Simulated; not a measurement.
# CHGeN (singlet): correlated methods under varied settings at a displaced geometry (v2)

What do other methods and options give for CHGeN (singlet) at this geometry, and how long do they take?

Program: an electronic-structure code, Gaussian basis. Level of theory: the settings change from run to run. These are calculated values, not measurements.

14 further runs of the same task are left out: 5 that didn't finish, 9 set aside as unsound or not needed. Runs told in other sessions of the task aren't counted.

## Step 1: The system

The geometry is a PBE0/def2-TZVP stationary point (not a proven minimum) with its atoms shifted at random (size 0.100 Å). No spin-orbit coupling is included. The filled d shell of Ge may be among the frozen orbitals whatever the setting's name suggests.

4 atoms, charge 0, spin multiplicity 1.

Atoms are counted from 1 here; the program's logs count them from 0.

Bond lengths: C1–N2 1.177 Å, N2–Ge3 1.888 Å, Ge3–H4 1.539 Å. Angles: C1–N2–Ge3 164.1°, N2–Ge3–H4 90.9°.

Coordinates:

```xyz
4

C     0.0875   -0.0082    2.4077
N    -0.0773    0.1303    1.2506
Ge   -0.0007   -0.0444   -0.6283
H     0.0824    1.4842   -0.7908
```

## Step 2: CISDT/STO-3G

Contents of in.yaml:

```yaml
crystal:
  periodic: [false, false, false]
  atoms:
    - {symbol: C, position_ang: [0.087546, -0.008239, 2.407660]}
    - {symbol: N, position_ang: [-0.077328, 0.130265, 1.250554]}
    - {symbol: Ge, position_ang: [-0.000708, -0.044350, -0.628258]}
    - {symbol: H, position_ang: [0.082401, 1.484194, -0.790848]}
basis:
  gaussian: {orbitals: STO-3G}
correlation: {active_space: {ras: {orbitals: [12, 0, 6], electrons: 24, max_holes: 3, max_particles: 3}, fixed_orbitals: true}}
output: {forces: true}
```

Command:

```sh
$ dft run in.yaml --threads 1 --pin off --events-out ev --progress --plain --max-ram 2393MiB
```

The program printed:

```text
Functional definition: HF
  name "HF"
  cite "Fock, Z. Phys. 61, 126 (1930) doi:10.1007/BF01340294"
  parent pbe
  exchange = exact_x
  correlation = 0
328 factors; integrals over basis functions are off by at most 2.9e-5 eV
mean field evaluation 1: about -58324.6144 eV, gradient 8.8e0 eV
mean field evaluation 2: about -58324.6356 eV, gradient 8.7e0 eV
mean field evaluation 4: about -58325.0177 eV, gradient 1.9e0 eV
mean field evaluation 8: about -58325.0297 eV, gradient 7.6e-3 eV
mean field -58325.02970976 eV, -2143.4053077087 hartree, gradient 8.4e-6 eV, S^2 0.000000; 0 other end points of the search recorded, 0 dependent functions left out
reference -58325.02970976 eV, -2143.4053077087 hartree; 23, 23 occupied and 6, 6 virtual orbitals, 328 factors
state -58329.57715875 eV, -2143.5724233765 hartree
the calculation of the forces begins
Total energy: -58329.57715875 eV, -2143.5724233765 hartree
Atom 0 at     0.087546    -0.008239     2.407660 Å, force     0.513937    -0.362261     4.496705 eV/Å
Atom 1 at    -0.077328     0.130265     1.250554 Å, force    -0.362413     0.010276    -6.373045 eV/Å
Atom 2 at    -0.000708    -0.044350    -0.628258 Å, force    -0.121582     1.046659     1.887521 eV/Å
Atom 3 at     0.082401     1.484194    -0.790848 Å, force    -0.029941    -0.694674    -0.011181 eV/Å
Dipole moment:    -0.019516     0.056491    -0.734473 e Å
```

Run time: 1.6 s. Hardware: 1 thread of Arm Neoverse V2, shared host.

From the report: 158,669 determinants.

## Step 3: HF/cc-pVDZ

Contents of in.yaml:

```yaml
crystal:
  periodic: [false, false, false]
  atoms:
    - {symbol: C, position_ang: [0.087546, -0.008239, 2.407660]}
    - {symbol: N, position_ang: [-0.077328, 0.130265, 1.250554]}
    - {symbol: Ge, position_ang: [-0.000708, -0.044350, -0.628258]}
    - {symbol: H, position_ang: [0.082401, 1.484194, -0.790848]}
basis:
  gaussian: {orbitals: cc-pVDZ}
magnetization: {spin_polarized: true, initial_magnetization: 0}
hamiltonian: {xc: hf, pseudopotentials: {relativity: none}}
scf: {lower_state_search: off}
output: {forces: true, orbitals: {seedname: orbitals}}
```

The command is unchanged.

The program printed:

```text
Functional definition: HF
  name "HF"
  cite "Fock, Z. Phys. 61, 126 (1930) doi:10.1007/BF01340294"
  parent pbe
  exchange = exact_x
  correlation = 0
these checks for a lower state are left out or cut short: stability, starts, cluster_reference, orbital_swaps, neighbouring_geometries, increment
642 factors; integrals over basis functions are off by at most 1.1e-3 eV
mean field evaluation 1: about -58998.1796 eV, gradient 1.5e1 eV
mean field evaluation 2: about -58998.2637 eV, gradient 1.5e1 eV
mean field evaluation 4: about -58999.6179 eV, gradient 2.5e0 eV
mean field evaluation 8: about -58999.6562 eV, gradient 2.1e-4 eV
mean field -58999.65619281 eV, -2168.1973736823 hartree, gradient 9.1e-6 eV, S^2 0.000000; 0 other end points of the search recorded, 0 dependent functions left out
the calculation of the forces begins
reference -58999.65619281 eV, -2168.1973736823 hartree; 23, 23 occupied and 37, 37 virtual orbitals, 642 factors
Total energy: -58999.65619281 eV, -2168.1973736823 hartree
Atom 0 at     0.087546    -0.008239     2.407660 Å, force    -0.201680     0.155042    -1.003028 eV/Å
Atom 1 at    -0.077328     0.130265     1.250554 Å, force     0.226465    -0.340567     1.066599 eV/Å
Atom 2 at    -0.000708    -0.044350    -0.628258 Å, force    -0.065777    -0.477966     0.215825 eV/Å
Atom 3 at     0.082401     1.484194    -0.790848 Å, force     0.040992     0.663491    -0.279395 eV/Å
Dipole moment:    -0.005691     0.022503    -0.711875 e Å
Checks for a lower state left out: stability, starts, cluster_reference, orbital_swaps, neighbouring_geometries, increment
```

Wall time 0.87 s (1 thread of Arm Neoverse V2, shared host).

From the report: ⟨S²⟩ of the determinant 0.000 (pure singlet: 0.00).

## Step 4: CCSD(T)/cc-pVDZ

Contents of in.yaml:

```yaml
crystal:
  periodic: [false, false, false]
  atoms:
    - {symbol: C, position_ang: [0.087546, -0.008239, 2.407660]}
    - {symbol: N, position_ang: [-0.077328, 0.130265, 1.250554]}
    - {symbol: Ge, position_ang: [-0.000708, -0.044350, -0.628258]}
    - {symbol: H, position_ang: [0.082401, 1.484194, -0.790848]}
basis:
  gaussian: {orbitals: cc-pVDZ, point_charges: [{charge: -1.00, position_ang: [2.898, -0.821, 0.654]}]}
magnetization: {spin_polarized: false}
hamiltonian: {xc: {name: PBE}}
correlation: {method: ccsd_t, electrons: outside_noble_gas}
```

Launched as before.

The program printed:

```text
Functional definition: PBE
  name "PBE"
  cite "Perdew, Burke & Ernzerhof, Phys. Rev. Lett. 77, 3865 (1996) doi:10.1103/PhysRevLett.77.3865"
  parent pbe
  parameter kappa = 0.804
  parameter beta = 0.06672455060314922
  exchange = pbe_x(kappa = kappa, mu = beta*pi^2/3)
  correlation = pbe_c(beta = beta)
642 factors; integrals over basis functions are off by at most 1.1e-3 eV
mean field evaluation 1: about -59042.8193 eV, gradient 4.3e1 eV
mean field evaluation 2: about -59042.8117 eV, gradient 4.3e1 eV
mean field evaluation 4: about -59047.0246 eV, gradient 1.1e1 eV
mean field evaluation 8: about -59047.6663 eV, gradient 1.9e-1 eV
mean field evaluation 16: about -59047.6659 eV, gradient 1.2e-5 eV
mean field -59047.66585506 eV, -2169.9616962280 hartree, gradient 3.6e-6 eV, S^2 0.000000; 0 other end points of the search recorded, 0 dependent functions left out
16 core orbitals not correlated: weight in the atoms' cores, before any rotation towards them, 0.999 or more for the frozen orbitals, at most 0.001 for the correlated occupied ones
reference -58999.33360774 eV, -2168.1855188998 hartree; 7, 7 occupied and 37, 37 virtual orbitals, 642 factors
second order -9.82238604 eV of doubles, -0.54290084 eV of singles
cycle   1  -9.94500835 eV  change    4.1e-1 eV  update   1.1e-1
cycle   2  -10.36710520 eV  change   -4.2e-1 eV  update   4.2e-2
cycle   3  -10.50461034 eV  change   -1.4e-1 eV  update   1.5e-2
cycle   4  -10.50255439 eV  change    2.1e-3 eV  update   5.1e-3
cycle   5  -10.50559205 eV  change   -3.0e-3 eV  update   2.0e-3
cycle   6  -10.50596474 eV  change   -3.7e-4 eV  update   7.0e-4
cycle   7  -10.50551187 eV  change    4.5e-4 eV  update   2.8e-4
cycle   8  -10.50554017 eV  change   -2.8e-5 eV  update   1.0e-4
cycle   9  -10.50554335 eV  change   -3.2e-6 eV  update   4.0e-5
cycle  10  -10.50551937 eV  change    2.4e-5 eV  update   1.9e-5
cycle  11  -10.50553198 eV  change   -1.3e-5 eV  update   9.4e-6
perturbative correction -0.45992061 eV, -0.0169017708 hartree
Total energy: -59010.29906033 eV, -2168.5884918500 hartree
```

Wall time 1.8 s (1 thread of Arm Neoverse V2, shared host).

From the report: correlation -10.9655 eV; T1 0.024; largest double amplitude 0.07. The orbitals are Kohn-Sham ones, so correlation energy and T1 don't compare with those on Hartree-Fock orbitals.

## Step 5: CISD/cc-pVDZ

Contents of in.yaml:

```yaml
crystal:
  periodic: [false, false, false]
  atoms:
    - {symbol: C, position_ang: [0.087546, -0.008239, 2.407660]}
    - {symbol: N, position_ang: [-0.077328, 0.130265, 1.250554]}
    - {symbol: Ge, position_ang: [-0.000708, -0.044350, -0.628258]}
    - {symbol: H, position_ang: [0.082401, 1.484194, -0.790848]}
basis:
  gaussian: {orbitals: cc-pVDZ}
correlation: {active_space: {ras: {orbitals: [7, 0, 37], electrons: 14, max_holes: 2, max_particles: 2}, fixed_orbitals: true}}
accuracy: high
output: {forces: true}
```

Same command.

The program printed:

```text
Functional definition: HF
  name "HF"
  cite "Fock, Z. Phys. 61, 126 (1930) doi:10.1007/BF01340294"
  parent pbe
  exchange = exact_x
  correlation = 0
1259 factors; integrals over basis functions are off by at most 4.4e-9 eV
mean field evaluation 1: about -58998.1780 eV, gradient 2.2e1 eV
mean field evaluation 2: about -58998.2640 eV, gradient 2.2e1 eV
mean field evaluation 4: about -58999.6183 eV, gradient 3.5e0 eV
mean field evaluation 8: about -58999.6564 eV, gradient 1.8e-4 eV
mean field -58999.65635356 eV, -2168.1973795901 hartree, gradient 1.2e-8 eV, S^2 0.000000; 0 other end points of the search recorded, 0 dependent functions left out
reference -58999.65635356 eV, -2168.1973795901 hartree; 23, 23 occupied and 37, 37 virtual orbitals, 1259 factors
state -59008.45739537 eV, -2168.5208119108 hartree
the calculation of the forces begins
mean field evaluation 16: about -58999.5623 eV, gradient 6.0e-1 eV
Total energy: -59008.45739537 eV, -2168.5208119108 hartree
Atom 0 at     0.087546    -0.008239     2.407660 Å, force     0.114131    -0.101822     1.249139 eV/Å
Atom 1 at    -0.077328     0.130265     1.250554 Å, force    -0.093316    -0.028571    -0.958428 eV/Å
Atom 2 at    -0.000708    -0.044350    -0.628258 Å, force    -0.064623    -0.610641    -0.054513 eV/Å
Atom 3 at     0.082401     1.484194    -0.790848 Å, force     0.043808     0.741034    -0.236198 eV/Å
Dipole moment:    -0.015924     0.015637    -0.752965 e Å
```

Run time: 6 s. Hardware: 1 thread of Arm Neoverse V2, shared host; peak memory 0.26 GiB.

From the report: 95,572 determinants.

## Step 6: HF/STO-3G

Edit in.yaml of step 5 so:

```diff
@@ -8,5 +8,7 @@
 basis:
-  gaussian: {orbitals: cc-pVDZ}
-correlation: {active_space: {ras: {orbitals: [7, 0, 37], electrons: 14, max_holes: 2, max_particles: 2}, fixed_orbitals: true}}
+  gaussian: {orbitals: STO-3G}
+magnetization: {spin_polarized: false}
+hamiltonian: {xc: hf}
 accuracy: high
-output: {forces: true}
+scf: {lower_state_search: off}
+output: {orbitals: {seedname: orbitals}}
```

The command is unchanged.

The program printed:

```text
Functional definition: HF
  name "HF"
  cite "Fock, Z. Phys. 61, 126 (1930) doi:10.1007/BF01340294"
  parent pbe
  exchange = exact_x
  correlation = 0
these checks for a lower state are left out or cut short: stability, starts, cluster_reference, orbital_swaps, neighbouring_geometries, increment
432 factors; integrals over basis functions are off by at most 3.4e-9 eV
mean field evaluation 1: about -58324.5970 eV, gradient 8.8e0 eV
mean field evaluation 2: about -58324.6374 eV, gradient 8.7e0 eV
mean field evaluation 4: about -58325.0177 eV, gradient 1.9e0 eV
mean field evaluation 8: about -58325.0299 eV, gradient 1.0e-2 eV
mean field -58325.02987846 eV, -2143.4053139081 hartree, gradient 3.4e-8 eV, S^2 0.000000; 0 other end points of the search recorded, 0 dependent functions left out
reference -58325.02987846 eV, -2143.4053139081 hartree; 23, 23 occupied and 6, 6 virtual orbitals, 432 factors
Total energy: -58325.02987846 eV, -2143.4053139081 hartree
Checks for a lower state left out: stability, starts, cluster_reference, orbital_swaps, neighbouring_geometries, increment
```

Wall time 0.18 s (1 thread of Arm Neoverse V2, shared host).

## Step 7: CCSD/cc-pVDZ

Edit in.yaml of step 6 so:

```diff
@@ -8,7 +8,6 @@
 basis:
-  gaussian: {orbitals: STO-3G}
+  gaussian: {orbitals: cc-pVDZ}
 magnetization: {spin_polarized: false}
-hamiltonian: {xc: hf}
+hamiltonian: {xc: {name: PBE}}
+correlation: {method: ccsd, electrons: valence}
 accuracy: high
-scf: {lower_state_search: off}
-output: {orbitals: {seedname: orbitals}}
```

Launched as before.

The program printed:

```text
Functional definition: PBE
  name "PBE"
  cite "Perdew, Burke & Ernzerhof, Phys. Rev. Lett. 77, 3865 (1996) doi:10.1103/PhysRevLett.77.3865"
  parent pbe
  parameter kappa = 0.804
  parameter beta = 0.06672455060314922
  exchange = pbe_x(kappa = kappa, mu = beta*pi^2/3)
  correlation = pbe_c(beta = beta)
1259 factors; integrals over basis functions are off by at most 4.4e-9 eV
mean field evaluation 1: about -59042.1007 eV, gradient 4.5e1 eV
mean field evaluation 2: about -59042.0914 eV, gradient 4.5e1 eV
mean field evaluation 4: about -59046.2927 eV, gradient 1.2e1 eV
mean field evaluation 8: about -59047.0336 eV, gradient 2.0e-1 eV
mean field evaluation 16: about -59047.0331 eV, gradient 3.3e-5 eV
mean field -59047.03312549 eV, -2169.9384438451 hartree, gradient 9.1e-8 eV, S^2 0.000000; 1 other end points of the search recorded, 0 dependent functions left out
11 core orbitals not correlated: weight in the atoms' cores, before any rotation towards them, 1.000 or more for the frozen orbitals, at most 0.000 for the correlated occupied ones
reference -58998.63123950 eV, -2168.1597073430 hartree; 12, 12 occupied and 37, 37 virtual orbitals, 1259 factors
second order -10.44703220 eV of doubles, -0.77019804 eV of singles
cycle   1  -10.65198173 eV  change    5.5e-1 eV  update   1.1e-1
cycle   2  -11.10587800 eV  change   -4.5e-1 eV  update   4.4e-2
cycle   3  -11.24848446 eV  change   -1.4e-1 eV  update   1.6e-2
cycle   4  -11.24674237 eV  change    1.7e-3 eV  update   5.6e-3
cycle   5  -11.24959514 eV  change   -2.9e-3 eV  update   2.2e-3
cycle   6  -11.25010717 eV  change   -5.1e-4 eV  update   8.3e-4
cycle   7  -11.24946836 eV  change    6.4e-4 eV  update   3.3e-4
cycle   8  -11.24950973 eV  change   -4.1e-5 eV  update   1.2e-4
cycle   9  -11.24953643 eV  change   -2.7e-5 eV  update   5.1e-5
cycle  10  -11.24950635 eV  change    3.0e-5 eV  update   2.4e-5
cycle  11  -11.24952130 eV  change   -1.5e-5 eV  update   1.2e-5
cycle  12  -11.24951681 eV  change    4.5e-6 eV  update   4.8e-6
cycle  13  -11.24952141 eV  change   -4.6e-6 eV  update   2.2e-6
cycle  14  -11.24952322 eV  change   -1.8e-6 eV  update   9.7e-7
cycle  15  -11.24952233 eV  change    8.9e-7 eV  update   4.5e-7
cycle  16  -11.24952200 eV  change    3.3e-7 eV  update   2.4e-7
cycle  17  -11.24952195 eV  change    5.4e-8 eV  update   1.1e-7
cycle  18  -11.24952197 eV  change   -2.5e-8 eV  update   6.9e-8
cycle  19  -11.24952200 eV  change   -3.2e-8 eV  update   4.0e-8
cycle  20  -11.24952235 eV  change   -3.4e-7 eV  update   1.4e-7
cycle  21  -11.24952234 eV  change    6.8e-9 eV  update   4.5e-8
cycle  22  -11.24952238 eV  change   -4.4e-8 eV  update   1.5e-8
cycle  23  -11.24952237 eV  change    9.2e-9 eV  update   5.7e-9
cycle  24  -11.24952237 eV  change  -2.9e-10 eV  update   2.1e-9
Total energy: -59009.88076187 eV, -2168.5731196651 hartree
```

Run time: 6 s. Hardware: 1 thread of Arm Neoverse V2, shared host.

From the report: correlation -11.2495 eV; T1 0.020; largest double amplitude 0.08. The orbitals are Kohn-Sham ones, so correlation energy and T1 don't compare with those on Hartree-Fock orbitals.

## Step 8: All runs side by side

```tsv
level	correlated	functions	energy (eV)	time
CISDT/STO-3G	valence	29	-58329.5772	1.6 s
HF/cc-pVDZ		60	-58999.6562	0.87 s
CCSD(T)/cc-pVDZ (beside a point charge, on PBE orbitals)	outside noble gas	60	-59010.2991	1.8 s
CISD/cc-pVDZ	outside noble gas	60	-59008.4574	6 s
HF/STO-3G		29	-58325.0299	0.18 s
CCSD/cc-pVDZ (on PBE orbitals)	valence	60	-59009.8808	6 s
```

## Step 9: Results

| quantity | value |
| --- | --- |
| runs | 6 |
| quickest | HF/STO-3G, 0.18 s |
| slowest | CISD/cc-pVDZ, 6 s |

What this shows: Total energies in different bases, with other cores or another treatment of relativity can't be set against each other. «valence» and «outside noble gas» are the program's key words; the logs give how many orbitals each freezes, and for Ga to Kr the 3d shell needn't follow the word's plain sense. CISD/cc-pVDZ took 33 times as long as HF/STO-3G; the jobs differ in more than the method.
